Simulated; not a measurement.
# CH₆FNSi₂: one molecule under many settings

How do the results and run time of CH₆FNSi₂ respond when the settings are drawn wide?

Program: an electronic-structure code, Gaussian basis. Level of theory: the settings change from run to run. These are calculated values, not measurements.

## 1. The molecule

The geometry comes from an earlier relaxation with PBE0-D4 in a triple-zeta def2 set; it is a stationary point, not always the lowest conformer.

SMILES `F[SiH]1C[SiH2]N1`, 11 atoms, charge 0, spin multiplicity 1.

Atoms are counted from 1 here; the program's logs count them from 0.

Bond lengths: F1–Si2 1.600 Å, Si2–C3 1.870 Å, Si2–N5 1.713 Å, Si2–H6 1.482 Å, C3–Si4 1.885 Å, C3–H7 1.090 Å, C3–H8 1.090 Å, Si4–N5 1.740 Å, Si4–H9 1.488 Å, Si4–H10 1.489 Å, N5–H11 1.005 Å. Angles: F1–Si2–C3 113.8°, F1–Si2–N5 113.9°, F1–Si2–H6 104.4°, C3–Si2–N5 90.0°, C3–Si2–H6 119.2°, N5–Si2–H6 115.8°, Si2–C3–Si4 85.8°, Si2–C3–H7 115.5°, Si2–C3–H8 114.5°, Si4–C3–H7 114.9°, Si4–C3–H8 115.5°, H7–C3–H8 109.2°, C3–Si4–N5 88.7°, C3–Si4–H9 115.0°, C3–Si4–H10 116.0°, N5–Si4–H9 114.1°, N5–Si4–H10 114.6°, H9–Si4–H10 107.8° and more.

## 2. wB97M-V/cc-pVTZ-DK

Options: atoms shaken by 0.08 Å.

Contents of in.yaml:

```yaml
crystal:
  periodic: [false, false, false]
  atoms:
    - {symbol: F, position_ang: [0.058444, 1.869151, 1.598217]}
    - {symbol: Si, position_ang: [0.327680, 1.144696, 0.187368]}
    - {symbol: C, position_ang: [1.001177, -0.438657, 0.415779]}
    - {symbol: Si, position_ang: [-0.434358, -1.114404, -0.171731]}
    - {symbol: N, position_ang: [-1.115389, 0.507197, -0.364087]}
    - {symbol: H, position_ang: [1.071383, 2.134093, -0.776120]}
    - {symbol: H, position_ang: [1.960723, -0.591414, -0.352137]}
    - {symbol: H, position_ang: [1.213451, -0.679578, 1.563982]}
    - {symbol: H, position_ang: [-0.458552, -2.047378, -1.631423]}
    - {symbol: H, position_ang: [-1.499992, -2.063697, 0.726597]}
    - {symbol: H, position_ang: [-2.013864, 0.955273, -0.764982]}
basis:
  gaussian: {orbitals: cc-pVTZ-DK}
hamiltonian: {xc: {name: wB97M-V}}
```

The run is started by

```console
$ dft run in.yaml --threads 4 --pin off --events-out ev --progress --plain --max-ram 10444MiB
```

Standard output (excerpt; [...] marks lines left out):

```text
Functional definition: wB97M-V
  name "wB97M-V"
  cite "Mardirossian & Head-Gordon, J. Chem. Phys. 144, 214110 (2016) doi:10.1063/1.4952647"
  cite "Becke, J. Chem. Phys. 107, 8554 (1997) doi:10.1063/1.475007"
  cite "Vydrov & Van Voorhis, J. Chem. Phys. 133, 244103 (2010) doi:10.1063/1.3521275"
  # Of w^i u^j: cxij and so on, Table III.
[...]
  gx(w, u) = 1 - cx + cx01*u + cx10*w
  gss(w, u) = css00 + css04*u^4 + css10*w + css20*w^2 + css43*w^4*u^3
  gos(w, u) = cos00 + cos10*w + (cos20 + cos21*u)*w^2 + (cos60 + cos61*u)*w^6
[...]
      + integral(e_c_pw_mod_opposite_spin*gos(b97_w_opposite, b97_u_opposite)) + vv10(b, c)
1419 factors; their error is unknown
323 factors; integrals over basis functions are off by at most 1.5e-5 eV
[...]
mean field -21134.02712771 eV, -776.6611717854 hartree, gradient 2.7e-5 eV, S^2 0.000000; 0 other end points of the search recorded, 0 dependent functions left out
reference -21134.02718018 eV, -776.6611737133 hartree; 28, 28 occupied and 214, 214 virtual orbitals, 1419 factors
Total energy: -21134.02718018 eV, -776.6611737133 hartree
Relativity: scalar
```

It took 16 s on 4 threads of Arm Neoverse N1, shared host; peak memory 0.67 GiB.

## 3. CAM-B3LYP/aug-cc-pVDZ

Options: multiplicity 3, the search for lower states set to light.

Contents of in.yaml:

```yaml
crystal:
  periodic: [false, false, false]
  atoms:
    - {symbol: F, position_ang: [0.164280, 2.010615, 1.536835]}
    - {symbol: Si, position_ang: [0.332262, 1.212574, 0.160318]}
    - {symbol: C, position_ang: [1.046771, -0.503391, 0.365964]}
    - {symbol: Si, position_ang: [-0.608463, -1.122023, -0.291299]}
    - {symbol: N, position_ang: [-1.125436, 0.533430, -0.431188]}
    - {symbol: H, position_ang: [1.009486, 2.173094, -0.742496]}
    - {symbol: H, position_ang: [1.906046, -0.732636, -0.264991]}
    - {symbol: H, position_ang: [1.273988, -0.778117, 1.396438]}
    - {symbol: H, position_ang: [-0.537401, -1.847392, -1.589037]}
    - {symbol: H, position_ang: [-1.417459, -1.946496, 0.647690]}
    - {symbol: H, position_ang: [-1.978574, 0.943343, -0.767632]}
basis:
  gaussian: {orbitals: aug-cc-pVDZ}
magnetization: {spin_polarized: true, initial_magnetization: 2}
hamiltonian: {xc: {name: CAM-B3LYP}}
scf: {lower_state_search: light}
```

The command is unchanged.

Standard output (excerpt; [...] marks lines left out):

```text
Functional definition: CAM-B3LYP
  name "CAM-B3LYP"
  cite "Yanai, Tew & Handy, Chem. Phys. Lett. 393, 51 (2004) doi:10.1016/j.cplett.2004.06.011"
  cite "Iikura, Tsuneda, Yanai & Hirao, J. Chem. Phys. 115, 3540 (2001) doi:10.1063/1.1383587"
  cite "Becke, Phys. Rev. A 38, 3098 (1988) doi:10.1103/PhysRevA.38.3098"
  cite "Lee, Yang & Parr, Phys. Rev. B 37, 785 (1988) doi:10.1103/PhysRevB.37.785"
  cite "Vosko, Wilk & Nusair, Can. J. Phys. 58, 1200 (1980) doi:10.1139/p80-159"
[...]
  # Exact exchange under (alpha + beta erf(omega r))/r, Becke's under what is left of 1/r.
[...]
1708 factors; their error is unknown
757 factors; integrals over basis functions are off by at most 6.0e-6 eV
[...]
mean field -21092.39832353 eV, -775.1313414485 hartree, gradient 5.1e-5 eV, S^2 2.008534; 6 other end points of the search recorded, 0 dependent functions left out
reference -21092.39849216 eV, -775.1313476457 hartree; 29, 27 occupied and 148, 150 virtual orbitals, 1708 factors
Total energy: -21092.39849216 eV, -775.1313476457 hartree
```

It took 26 s on 4 threads of Arm Neoverse N1, shared host; peak memory 0.92 GiB.

⟨S²⟩ 2.009.

## 4. HSE06/cc-pVDZ

Options: a point charge of 2.00 e beside it.

in.yaml, as its differences from that of step 3:

```diff
@@ -15,5 +15,3 @@
 basis:
-  gaussian: {orbitals: aug-cc-pVDZ}
-magnetization: {spin_polarized: true, initial_magnetization: 2}
-hamiltonian: {xc: {name: CAM-B3LYP}}
-scf: {lower_state_search: light}
+  gaussian: {orbitals: cc-pVDZ, point_charges: [{charge: 2.00, position_ang: [5.512, -0.464, 0.203]}]}
+hamiltonian: {xc: {name: HSE06}}
```

Launched as before.

Standard output (excerpt; [...] marks lines left out):

```text
Functional definition: HSE06
  name "HSE06"
  cite "Heyd, Scuseria & Ernzerhof, J. Chem. Phys. 118, 8207 (2003) doi:10.1063/1.1564060"
  cite "Krukau, Vydrov, Izmaylov & Scuseria, J. Chem. Phys. 125, 224106 (2006) doi:10.1063/1.2404663"
  cite "Heyd & Scuseria, J. Chem. Phys. 120, 7274 (2004) doi:10.1063/1.1668634"
  cite "Ernzerhof & Perdew, J. Chem. Phys. 109, 3313 (1998) doi:10.1063/1.476928"
  cite "Perdew, Burke & Ernzerhof, Phys. Rev. Lett. 77, 3865 (1996) doi:10.1103/PhysRevLett.77.3865"
  parent pbe
[...]
  # The whole range is PBE's own exchange, as in plane waves. The composition of these papers is wPBEh.
[...]
1021 factors; integrals over basis functions are off by at most 1.1e-3 eV
107 factors; integrals over basis functions are off by at most 3.6e-7 eV
[...]
mean field -21086.94969623 eV, -774.9311080887 hartree, gradient 7.3e-5 eV, S^2 0.000000; 0 other end points of the search recorded, 0 dependent functions left out
reference -21086.94973357 eV, -774.9311094608 hartree; 28, 28 occupied and 80, 80 virtual orbitals, 1021 factors
Total energy: -21086.94973357 eV, -774.9311094608 hartree
```

Run time: 2.7 s. Hardware: 4 threads of Arm Neoverse N1, shared host.

## 5. r2SCAN0/cc-pVTZ-DK

This run has multiplicity 3.

in.yaml, as its differences from that of step 4:

```diff
@@ -15,3 +15,5 @@
 basis:
-  gaussian: {orbitals: cc-pVDZ, point_charges: [{charge: 2.00, position_ang: [5.512, -0.464, 0.203]}]}
-hamiltonian: {xc: {name: HSE06}}
+  gaussian: {orbitals: cc-pVTZ-DK}
+magnetization: {spin_polarized: true, initial_magnetization: 2}
+hamiltonian: {xc: {name: r2SCAN0}}
+output: {forces: true}
```

The command is unchanged.

Standard output (excerpt; [...] marks lines left out):

```text
Functional definition: r2SCAN0
  name "r2SCAN0"
  cite "Bursch, Neugebauer, Ehlert & Grimme, J. Chem. Phys. 156, 134105 (2022) doi:10.1063/5.0086040"
  cite "Furness, Kaplan, Ning, Perdew & Sun, J. Phys. Chem. Lett. 11, 8208 (2020) doi:10.1021/acs.jpclett.0c02405"
  cite "Furness, Kaplan, Ning, Perdew & Sun, J. Phys. Chem. Lett. 11, 9248 (2020) doi:10.1021/acs.jpclett.0c03077"
  parent r2scan
[...]
1428 factors; their error is unknown
[...]
mean field -21128.52535305 eV, -776.4589852956 hartree, gradient 4.1e-5 eV, S^2 2.015325; 6 other end points of the search recorded, 0 dependent functions left out
[...]
reference -21128.52536559 eV, -776.4589857567 hartree; 29, 27 occupied and 213, 215 virtual orbitals, 1428 factors
Total energy: -21128.52536559 eV, -776.4589857567 hartree
Relativity: scalar
Atom 0 at     0.164280     2.010615     1.536835 Å, force    -0.388769    -0.162619     0.026989 eV/Å
Atom 1 at     0.332262     1.212574     0.160318 Å, force     3.482846     1.708984     1.309864 eV/Å
Atom 2 at     1.046771    -0.503391     0.365964 Å, force    -0.051817     0.939047     0.091223 eV/Å
Atom 3 at    -0.608463    -1.122023    -0.291299 Å, force     0.245821    -4.282507    -0.446702 eV/Å
Atom 4 at    -1.125436     0.533430    -0.431188 Å, force    -1.855183     1.555486    -0.530351 eV/Å
Atom 5 at     1.009486     2.173094    -0.742496 Å, force    -0.262555    -0.257212    -0.237086 eV/Å
Atom 6 at     1.906046    -0.732636    -0.264991 Å, force    -0.287261     0.068080     0.108881 eV/Å
Atom 7 at     1.273988    -0.778117     1.396438 Å, force    -0.146719     0.035144    -0.219670 eV/Å
Atom 8 at    -0.537401    -1.847392    -1.589037 Å, force    -0.146135     0.155822    -0.017327 eV/Å
Atom 9 at    -1.417459    -1.946496     0.647690 Å, force    -0.053624     0.157626     0.132882 eV/Å
Atom 10 at    -1.978574     0.943343    -0.767632 Å, force    -0.536605     0.082149    -0.218702 eV/Å
Dipole moment:     0.024519     0.179780    -0.168796 e Å
```

It took 37 s on 4 threads of Arm Neoverse N1, shared host; peak memory 0.95 GiB.

Largest force 4.313 eV/Å, dipole 1.19 D, ⟨S²⟩ 2.015.

## 6. PBE0/6-31G*

Set apart from the defaults: atoms shaken by 0.08 Å.

Contents of in.yaml:

```yaml
crystal:
  periodic: [false, false, false]
  atoms:
    - {symbol: F, position_ang: [0.134124, 1.996657, 1.583317]}
    - {symbol: Si, position_ang: [0.478694, 1.180354, 0.172943]}
    - {symbol: C, position_ang: [0.993419, -0.560548, 0.482692]}
    - {symbol: Si, position_ang: [-0.595489, -1.159167, -0.210254]}
    - {symbol: N, position_ang: [-1.133512, 0.516701, -0.397576]}
    - {symbol: H, position_ang: [1.108118, 2.165400, -0.823787]}
    - {symbol: H, position_ang: [1.933083, -0.680746, -0.137008]}
    - {symbol: H, position_ang: [1.190244, -0.915759, 1.495738]}
    - {symbol: H, position_ang: [-0.455494, -1.935831, -1.537650]}
    - {symbol: H, position_ang: [-1.375676, -1.986268, 0.716261]}
    - {symbol: H, position_ang: [-2.083852, 0.764302, -0.781297]}
basis:
  gaussian: {orbitals: "6-31G*"}
hamiltonian: {xc: {name: PBE0}}
```

The command is unchanged.

Standard output:

```text
Functional definition: PBE0
  name "PBE0"
  cite "Adamo & Barone, J. Chem. Phys. 110, 6158 (1999) doi:10.1063/1.478522"
  cite "Perdew, Burke & Ernzerhof, Phys. Rev. Lett. 77, 3865 (1996) doi:10.1103/PhysRevLett.77.3865"
  parent pbe
  parameter a = 0.25
  parameter kappa = 0.804
  parameter beta = 0.06672455060314922
  exchange = (1 - a)*pbe_x(kappa = kappa, mu = beta*pi^2/3) + a*exact_x
  correlation = pbe_c(beta = beta)
925 factors; integrals over basis functions are off by at most 1.1e-3 eV
mean field evaluation 1: about -21076.7743 eV, gradient 6.7e1 eV
mean field evaluation 2: about -21064.0501 eV, gradient 9.7e1 eV
mean field evaluation 4: about -21085.7039 eV, gradient 5.6e0 eV
mean field evaluation 8: about -21086.0175 eV, gradient 3.4e-1 eV
mean field evaluation 16: about -21086.0177 eV, gradient 2.9e-5 eV
mean field -21086.01770553 eV, -774.8968580623 hartree, gradient 2.9e-5 eV, S^2 0.000000; 0 other end points of the search recorded, 0 dependent functions left out
reference -21086.01773423 eV, -774.8968591170 hartree; 28, 28 occupied and 67, 67 virtual orbitals, 925 factors
Total energy: -21086.01773423 eV, -774.8968591170 hartree
```

Run time: 1.9 s. Hardware: 4 threads of Arm Neoverse N1, shared host.

## 7. rPW86-PBE/def2-SVPD

This run has D4 dispersion.

Contents of in.yaml:

```yaml
crystal:
  periodic: [false, false, false]
  atoms:
    - {symbol: F, position_ang: [0.164280, 2.010615, 1.536835]}
    - {symbol: Si, position_ang: [0.332262, 1.212574, 0.160318]}
    - {symbol: C, position_ang: [1.046771, -0.503391, 0.365964]}
    - {symbol: Si, position_ang: [-0.608463, -1.122023, -0.291299]}
    - {symbol: N, position_ang: [-1.125436, 0.533430, -0.431188]}
    - {symbol: H, position_ang: [1.009486, 2.173094, -0.742496]}
    - {symbol: H, position_ang: [1.906046, -0.732636, -0.264991]}
    - {symbol: H, position_ang: [1.273988, -0.778117, 1.396438]}
    - {symbol: H, position_ang: [-0.537401, -1.847392, -1.589037]}
    - {symbol: H, position_ang: [-1.417459, -1.946496, 0.647690]}
    - {symbol: H, position_ang: [-1.978574, 0.943343, -0.767632]}
basis:
  gaussian: {orbitals: def2-SVPD}
hamiltonian: {xc: {name: rPW86-PBE}, dispersion: d4}
```

Same command.

Standard output:

```text
Functional definition: rPW86-PBE
  name "rPW86-PBE"
  cite "Murray, Lee & Langreth, J. Chem. Theory Comput. 5, 2754 (2009) doi:10.1021/ct900365q"
  cite "Perdew, Burke & Ernzerhof, Phys. Rev. Lett. 77, 3865 (1996) doi:10.1103/PhysRevLett.77.3865"
  parent pbe
  exchange = rpw86_x
  correlation = pbe_c
1369 factors; their error is unknown
mean field evaluation 1: about -21100.9785 eV, gradient 8.9e1 eV
mean field evaluation 2: about -21054.0323 eV, gradient 1.6e2 eV
mean field evaluation 4: about -21116.6453 eV, gradient 1.7e1 eV
mean field evaluation 8: about -21117.2835 eV, gradient 1.1e-1 eV
mean field evaluation 16: about -21117.2392 eV, gradient 3.8e-4 eV
mean field -21117.23915120 eV, -776.0442250279 hartree, gradient 4.0e-5 eV, S^2 0.000000; 0 other end points of the search recorded, 0 dependent functions left out
reference -21117.23928315 eV, -776.0442298767 hartree; 28, 28 occupied and 131, 131 virtual orbitals, 1369 factors
Total energy: -21117.54979458 eV, -776.0556409615 hartree
```

It took 7 s on 4 threads of Arm Neoverse N1, shared host; peak memory 0.26 GiB.

## 8. wB97/STO-3G

in.yaml, as its differences from that of step 7:

```diff
@@ -15,3 +15,3 @@
 basis:
-  gaussian: {orbitals: def2-SVPD}
-hamiltonian: {xc: {name: rPW86-PBE}, dispersion: d4}
+  gaussian: {orbitals: STO-3G}
+hamiltonian: {xc: {name: wB97}}
```

Same command.

Standard output (excerpt; [...] marks lines left out):

```text
Functional definition: wB97
  name "wB97"
  cite "Chai & Head-Gordon, J. Chem. Phys. 128, 084106 (2008) doi:10.1063/1.2834918"
  cite "Becke, J. Chem. Phys. 107, 8554 (1997) doi:10.1063/1.475007"
[...]
  # The coefficients of nought are those of the uniform gas.
[...]
      + integral(e_c_pw_opposite_spin*poly(b97_u_opposite, 1, cos1, cos2, cos3, cos4))
489 factors; integrals over basis functions are off by at most 3.6e-5 eV
219 factors; integrals over basis functions are off by at most 2.3e-6 eV
[...]
mean field -20842.41259523 eV, -765.9445353802 hartree, gradient 4.0e-5 eV, S^2 0.000000; 0 other end points of the search recorded, 0 dependent functions left out
reference -20842.41258872 eV, -765.9445351409 hartree; 28, 28 occupied and 11, 11 virtual orbitals, 489 factors
Total energy: -20842.41258872 eV, -765.9445351409 hartree
```

It took 1.9 s on 4 threads of Arm Neoverse N1, shared host.

## 9. BCCD(T)/def2-mTZVP

in.yaml, as its differences from that of step 8:

```diff
@@ -15,3 +15,4 @@
 basis:
-  gaussian: {orbitals: STO-3G}
-hamiltonian: {xc: {name: wB97}}
+  gaussian: {orbitals: def2-mTZVP}
+hamiltonian: {xc: {name: HF}}
+correlation: {method: bccd_t}
```

The command is unchanged.

Standard output (excerpt; [...] marks lines left out):

```text
Functional definition: HF
  name "HF"
  cite "Fock, Z. Phys. 61, 126 (1930) doi:10.1007/BF01340294"
  parent pbe
[...]
1056 factors; integrals over basis functions are off by at most 1.0e-3 eV
[...]
mean field -21042.88834525 eV, -773.3118833060 hartree, gradient 2.2e-6 eV, S^2 0.000000; 0 other end points of the search recorded, 0 dependent functions left out
13 core orbitals not correlated: weight in the atoms' cores, before any rotation towards them, 1.000 or more for the frozen orbitals, at most 0.000 for the correlated occupied ones
reference -21042.88834525 eV, -773.3118833060 hartree; 15, 15 occupied and 91, 91 virtual orbitals, 1056 factors
second order -18.09857940 eV of doubles, -0.00000000 eV of singles
cycle   1  -18.46121782 eV  change   -3.6e-1 eV  update   1.0e-1
[...]
cycle   9  -19.04381211 eV  change   -7.4e-6 eV  update   1.9e-5
perturbative correction -0.66416942 eV, -0.0244077760 hartree
Total energy: -21062.59632678 eV, -774.0361382685 hartree
```

Wall time 13 s (4 threads of Arm Neoverse N1, shared host); peak memory 0.79 GiB.

## 10. r2SCAN0/cc-pVDZ

in.yaml, as its differences from that of step 9:

```diff
@@ -15,4 +15,3 @@
 basis:
-  gaussian: {orbitals: def2-mTZVP}
-hamiltonian: {xc: {name: HF}}
-correlation: {method: bccd_t}
+  gaussian: {orbitals: cc-pVDZ}
+hamiltonian: {xc: {name: r2SCAN0}}
```

Same command.

Standard output (excerpt; [...] marks lines left out):

```text
Functional definition: r2SCAN0
  name "r2SCAN0"
  cite "Bursch, Neugebauer, Ehlert & Grimme, J. Chem. Phys. 156, 134105 (2022) doi:10.1063/5.0086040"
  cite "Furness, Kaplan, Ning, Perdew & Sun, J. Phys. Chem. Lett. 11, 8208 (2020) doi:10.1021/acs.jpclett.0c02405"
  cite "Furness, Kaplan, Ning, Perdew & Sun, J. Phys. Chem. Lett. 11, 9248 (2020) doi:10.1021/acs.jpclett.0c03077"
  parent r2scan
[...]
1021 factors; integrals over basis functions are off by at most 1.1e-3 eV
[...]
mean field -21094.88720521 eV, -775.2228061635 hartree, gradient 3.7e-5 eV, S^2 0.000000; 0 other end points of the search recorded, 0 dependent functions left out
reference -21094.88721379 eV, -775.2228064787 hartree; 28, 28 occupied and 80, 80 virtual orbitals, 1021 factors
Total energy: -21094.88721379 eV, -775.2228064787 hartree
```

Wall time 4.2 s (4 threads of Arm Neoverse N1, shared host); peak memory 0.25 GiB.

## 11. The runs in one table

| level | charge | multiplicity | geometry | functions | energy (eV) | time |
| --- | --- | --- | --- | --- | --- | --- |
| wB97M-V/cc-pVTZ-DK | 0 | 1 | shaken | 242 | -21134.027 | 16 s |
| CAM-B3LYP/aug-cc-pVDZ | 0 | 3 | relaxed | 177 | -21092.398 | 26 s |
| HSE06/cc-pVDZ | 0 | 1 | relaxed, point charge | 108 | -21086.950 | 2.7 s |
| r2SCAN0/cc-pVTZ-DK | 0 | 3 | relaxed | 242 | -21128.525 | 37 s |
| PBE0/6-31G* | 0 | 1 | shaken | 95 | -21086.018 | 1.9 s |
| rPW86-PBE/def2-SVPD | 0 | 1 | relaxed | 159 | -21117.550 | 7 s |
| wB97/STO-3G | 0 | 1 | relaxed | 39 | -20842.413 | 1.9 s |
| BCCD(T)/def2-mTZVP | 0 | 1 | relaxed | 119 | -21062.596 | 13 s |
| r2SCAN0/cc-pVDZ | 0 | 1 | relaxed | 108 | -21094.887 | 4.2 s |

## 12. Summary of results

```
                                         quantity                     value
                                             runs                         9
                                         quickest        PBE0/6-31G*, 1.9 s
                                          slowest  r2SCAN0/cc-pVTZ-DK, 37 s
spread of total energies, same state and geometry                  275.1 eV
```

**Reading.** Run time spans a factor of 20, from PBE0/6-31G* to r2SCAN0/cc-pVTZ-DK. The jobs differ in tasks and options as well as level. Total energies at one charge and spin differ by 275 eV between levels, so only differences within one level mean anything.
